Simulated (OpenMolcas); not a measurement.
# Tc³⁺: CASSCF and CASPT2 terms and fine-structure levels, part 2 of 4

Aim: the low terms and levels of Tc³⁺, with their order and spacing, then second-order correlation under several settings.

OpenMolcas 26.06; ANO-R1, X2C, active space 4 electrons in 5 orbitals (4d), orbitals: ground spin, each parity. The steps go on from the part before.

### 7 CASPT2: IPEA 0.3, sigma2 regulariser 0.4 (closed shells correlated: 3d 4s 4p)

a.inp reads:

```
>>> COPY JOB001 $Project.JobIph
&CASPT2
Multistate=5 1 2 3 4 5
Frozen=3 6
IPEA=0.3
Sig2=0.4
MaxIter=60
WThr=0.0 0.3 0.05
PrWF=0.5
NoMix
>>> COPY JOB002 $Project.JobIph
&CASPT2
Multistate=45 1 2 3 4 5 6 7 8 9 10 11 12 13 14 15 16 17 18 19 20 21 22
23 24 25 26 27 28 29 30 31 32 33 34 35 36 37 38 39 40 41 42 43 44 45
Frozen=3 6
IPEA=0.3
Sig2=0.4
MaxIter=60
WThr=0.0 0.3 0.05
PrWF=0.5
NoMix
>>> COPY JOB003 $Project.JobIph
&CASPT2
Multistate=35 1 2 3 4 5 6 7 8 9 10 11 12 13 14 15 16 17 18 19 20 21 22
23 24 25 26 27 28 29 30 31 32 33 34 35
Frozen=3 6
IPEA=0.3
Sig2=0.4
MaxIter=60
WThr=0.0 0.3 0.05
PrWF=0.5
NoMix
```

What it wrote:

```text
Orbital specifications:
      -----------------------

      Symmetry species                           1   2
                                                ag  au
      Frozen orbitals                            3   6
      Inactive orbitals                          6   3
      Active orbitals                            5   0
      Secondary orbitals                         7  10
      Deleted orbitals                           0   0
      Number of basis functions                 21  19
Type of calculation                        MS-CASPT2
      Fock operator                              state-specific
      IPEA shift                                 0.30
      Real shift                                 0.00
      Imaginary shift                            0.00
      Sigma^2 regularizer                        0.40
      The input orbitals will be transformed to quasi-canonical
Reference energy:       -4281.2991008244
      E2 (Non-variational):      -0.2180104090
      Shift correction:          -0.0000000222
      E2 (Variational):          -0.2180104312
      Total energy:           -4281.5171112555
      Residual norm:              0.0000001367
      Reference weight:           0.95429
      Contributions to the CASPT2 correlation energy
      Active & Virtual Only:         -0.0301110412
      One Inactive Excited:          -0.1033547202
      Two Inactive Excited:          -0.0845446477
Reference energy:       -4281.2991008244
      E2 (Non-variational):      -0.2179724813
      Shift correction:          -0.0000000205
      E2 (Variational):          -0.2179725018
      Total energy:           -4281.5170733262
      Residual norm:              0.0000001359
      Reference weight:           0.95431
      Contributions to the CASPT2 correlation energy
      Active & Virtual Only:         -0.0301110325
      One Inactive Excited:          -0.1033167336
      Two Inactive Excited:          -0.0845447152
::    CASPT2 Root  1     Total energy:  -4281.51711126
::    CASPT2 Root  2     Total energy:  -4281.51707333
::    CASPT2 Root  3     Total energy:  -4281.51707763
::    CASPT2 Root  4     Total energy:  -4281.51706002
::    CASPT2 Root  5     Total energy:  -4281.51704541
::    MS-CASPT2 Root  1     Total energy:  -4281.51711391
::    MS-CASPT2 Root  2     Total energy:  -4281.51708330
::    MS-CASPT2 Root  3     Total energy:  -4281.51707578
::    MS-CASPT2 Root  4     Total energy:  -4281.51705144
::    MS-CASPT2 Root  5     Total energy:  -4281.51704322
Orbital specifications:
      -----------------------

      Symmetry species                           1   2
                                                ag  au
      Frozen orbitals                            3   6
      Inactive orbitals                          6   3
      Active orbitals                            5   0
      Secondary orbitals                         7  10
      Deleted orbitals                           0   0
      Number of basis functions                 21  19
Type of calculation                        MS-CASPT2
      Fock operator                              state-specific
      IPEA shift                                 0.30
      Real shift                                 0.00
      Imaginary shift                            0.00
      Sigma^2 regularizer                        0.40
      The input orbitals will be transformed to quasi-canonical
Reference energy:       -4281.2198591259
      E2 (Non-variational):      -0.2209577181
      Shift correction:          -0.0000074014
      E2 (Variational):          -0.2209651194
      Total energy:           -4281.4408242453
      Residual norm:              0.0000001686
      Reference weight:           0.95292
      Contributions to the CASPT2 correlation energy
      Active & Virtual Only:         -0.0279304496
      One Inactive Excited:          -0.1124283138
      Two Inactive Excited:          -0.0805989546
Reference energy:       -4281.2198591259
      E2 (Non-variational):      -0.2211351938
      Shift correction:          -0.0000112825
      E2 (Variational):          -0.2211464763
      Total energy:           -4281.4410056022
      Residual norm:              0.0000001845
      Reference weight:           0.95279
      Contributions to the CASPT2 correlation energy
      Active & Virtual Only:         -0.0280273579
      One Inactive Excited:          -0.1125018034
      Two Inactive Excited:          -0.0806060326
::    CASPT2 Root  1     Total energy:  -4281.44082425
::    CASPT2 Root  2     Total energy:  -4281.44100560
::    CASPT2 Root  3     Total energy:  -4281.44085035
::    CASPT2 Root  4     Total energy:  -4281.44077226
::    CASPT2 Root  5     Total energy:  -4281.44077941
::    CASPT2 Root  6     Total energy:  -4281.44071988
::    CASPT2 Root  7     Total energy:  -4281.44086600
::    CASPT2 Root  8     Total energy:  -4281.44120247
::    CASPT2 Root  9     Total energy:  -4281.44074106
::    CASPT2 Root 10     Total energy:  -4281.44081038
::    CASPT2 Root 11     Total energy:  -4281.44076032
::    CASPT2 Root 12     Total energy:  -4281.44051123
::    CASPT2 Root 13     Total energy:  -4281.44053535
::    CASPT2 Root 14     Total energy:  -4281.44053454
::    CASPT2 Root 15     Total energy:  -4281.43543222
::    CASPT2 Root 16     Total energy:  -4281.43540422
::    CASPT2 Root 17     Total energy:  -4281.43585589
::    CASPT2 Root 18     Total energy:  -4281.43596987
::    CASPT2 Root 19     Total energy:  -4281.43556308
::    CASPT2 Root 20     Total energy:  -4281.43537360
::    CASPT2 Root 21     Total energy:  -4281.43579586
::    CASPT2 Root 22     Total energy:  -4281.42668939
::    CASPT2 Root 23     Total energy:  -4281.42674638
::    CASPT2 Root 24     Total energy:  -4281.42682795
::    CASPT2 Root 25     Total energy:  -4281.42675320
::    CASPT2 Root 26     Total energy:  -4281.42678755
::    CASPT2 Root 27     Total energy:  -4281.42668604
::    CASPT2 Root 28     Total energy:  -4281.42668475
::    CASPT2 Root 29     Total energy:  -4281.42682495
::    CASPT2 Root 30     Total energy:  -4281.42679313
Orbital specifications:
      -----------------------

      Symmetry species                           1   2
                                                ag  au
      Frozen orbitals                            3   6
      Inactive orbitals                          6   3
      Active orbitals                            5   0
      Secondary orbitals                         7  10
      Deleted orbitals                           0   0
      Number of basis functions                 21  19
Type of calculation                        MS-CASPT2
      Fock operator                              state-specific
      IPEA shift                                 0.30
      Real shift                                 0.00
      Imaginary shift                            0.00
      Sigma^2 regularizer                        0.40
      The input orbitals will be transformed to quasi-canonical
Reference energy:       -4281.1802382766
      E2 (Non-variational):      -0.2229822305
      Shift correction:          -0.0000002005
      E2 (Variational):          -0.2229824311
      Total energy:           -4281.4032207077
      Residual norm:              0.0000001466
      Reference weight:           0.95217
      Contributions to the CASPT2 correlation energy
      Active & Virtual Only:         -0.0267633586
      One Inactive Excited:          -0.1178389714
      Two Inactive Excited:          -0.0783799005
Reference energy:       -4281.1802382766
      E2 (Non-variational):      -0.2229567541
      Shift correction:          -0.0000003002
      E2 (Variational):          -0.2229570543
      Total energy:           -4281.4031953309
      Residual norm:              0.0000001669
      Reference weight:           0.95216
      Contributions to the CASPT2 correlation energy
      Active & Virtual Only:         -0.0267852316
      One Inactive Excited:          -0.1178597236
      Two Inactive Excited:          -0.0783117989
::    CASPT2 Root  1     Total energy:  -4281.40322071
::    CASPT2 Root  2     Total energy:  -4281.40319533
::    CASPT2 Root  3     Total energy:  -4281.40312663
::    CASPT2 Root  4     Total energy:  -4281.40345193
::    CASPT2 Root  5     Total energy:  -4281.40305256
::    CASPT2 Root  6     Total energy:  -4281.40348881
::    CASPT2 Root  7     Total energy:  -4281.40349995
::    CASPT2 Root  8     Total energy:  -4281.40341105
::    CASPT2 Root  9     Total energy:  -4281.40346382
::    CASPT2 Root 10     Total energy:  -4281.40329748
::    CASPT2 Root 11     Total energy:  -4281.40322124
::    CASPT2 Root 12     Total energy:  -4281.40326831
::    CASPT2 Root 13     Total energy:  -4281.40351350
::    CASPT2 Root 14     Total energy:  -4281.40437669
::    CASPT2 Root 15     Total energy:  -4281.40376993
::    CASPT2 Root 16     Total energy:  -4281.40415978
::    CASPT2 Root 17     Total energy:  -4281.40431444
::    CASPT2 Root 18     Total energy:  -4281.40418268
::    CASPT2 Root 19     Total energy:  -4281.40453435
::    CASPT2 Root 20     Total energy:  -4281.40399319
::    CASPT2 Root 21     Total energy:  -4281.40449866
::    CASPT2 Root 22     Total energy:  -4281.40413995
::    CASPT2 Root 23     Total energy:  -4281.39414961
::    CASPT2 Root 24     Total energy:  -4281.37869553
::    CASPT2 Root 25     Total energy:  -4281.37890907
::    CASPT2 Root 26     Total energy:  -4281.37868584
::    CASPT2 Root 27     Total energy:  -4281.37852820
::    CASPT2 Root 28     Total energy:  -4281.37865203
::    CASPT2 Root 29     Total energy:  -4281.35992937
::    CASPT2 Root 30     Total energy:  -4281.35996878
```

Time for this run: 12 s (1 thread, shared host).

SS-CASPT2: lowest energy less the reference's lowest, -0.2180 hartree; reference weights 0.945 to 0.954. These are the single-state energies of the run (the lines without MS-).

Spin-free terms, from the roots grouped by L:

| configuration | term | E (cm-1) | spread (cm-1) |
| --- | --- | --- | --- |
| 4d4 | 5D | 0.0 | 14 |
| 4d4 | 3H | 16730 | 106 |
| 4d4 | 3P(1) | 16800 | 5 |
| 4d4 | 3F(1) | 17880 | 131 |
| 4d4 | 3G | 19820 | 31 |
| 4d4 | 3D | 24190 | 98 |
| 4d4 | 1G | 24770 | 168 |
| 4d4 | 1I | 24970 | 101 |
| 4d4 | 1S | 26980 | 0 |
| 4d4 | 1D | 30370 | 84 |
| 4d4 | 1F | 34490 | 51 |
| 4d4 | 3P(2) | 40690 | 0 |
| 4d4 | 3F(2) | 40780 | 256 |

Levels with spin-orbit coupling, from the RASSI matrix with the averaged CASPT2 term energies on its diagonal:

| Configuration | Term | J | E (cm-1) | Leading % | Second |
| --- | --- | --- | --- | --- | --- |
| 4d4 | 5D | 0 | 0.0 | 98 | 2 3P(1) |
| 4d4 | 5D | 1 | 359 | 99 |  |
| 4d4 | 5D | 2 | 980 | 99 |  |
| 4d4 | 5D | 3 | 1776 | 99 |  |
| 4d4 | 5D | 4 | 2690 | 99 |  |
| 4d4 | 3P(1) | 0 | 15440 | 93 | 4 1S |
| 4d4 | 3H | 4 | 17310 | 82 | 8 3G |
| 4d4 | 3P(1) | 1 | 17340 | 98 |  |
| 4d4 | 3H | 5 | 18170 | 92 | 8 3G |
| 4d4 | 3H | 6 | 18940 | 98 | 2 1I |
| 4d4 | 3F(1) | 3 | 19010 | 71 | 28 3G |
| 4d4 | 3F(1) | 2 | 19130 | 98 |  |
| 4d4 | 3F(1) | 4 | 19560 | 74 | 13 3H |
| 4d4 | 3P(1) | 2 | 20010 | 96 | 3 3D |
| 4d4 | 3G | 3 | 21580 | 71 | 28 3F(1) |
| 4d4 | 3G | 4 | 22070 | 78 | 13 3F(1) |
| 4d4 | 3G | 5 | 22690 | 92 | 8 3H |
| 4d4 | 3D | 3 | 25790 | 98 |  |
| 4d4 | 3D | 2 | 26080 | 91 | 4 1D |
| 4d4 | 3D | 1 | 26430 | 99 |  |
| 4d4 | 1I | 6 | 27060 | 98 | 2 3H |
| 4d4 | 1G | 4 | 27540 | 88 | 6 3F(1) |
| 4d4 | 1S | 0 | 29390 | 95 | 4 3P(1) |
| 4d4 | 1D | 2 | 32630 | 92 | 4 3D |

(Continued in part 3 of 4.)

Timing: 4 timed runs behind this took 5.3 to 21 s of wall time each, on one thread (processor not recorded). Launch command: `OMP_NUM_THREADS=1 MOLCAS_MEM=2252 MOLCAS_PROJECT=a pymolcas a.inp > a.log`.
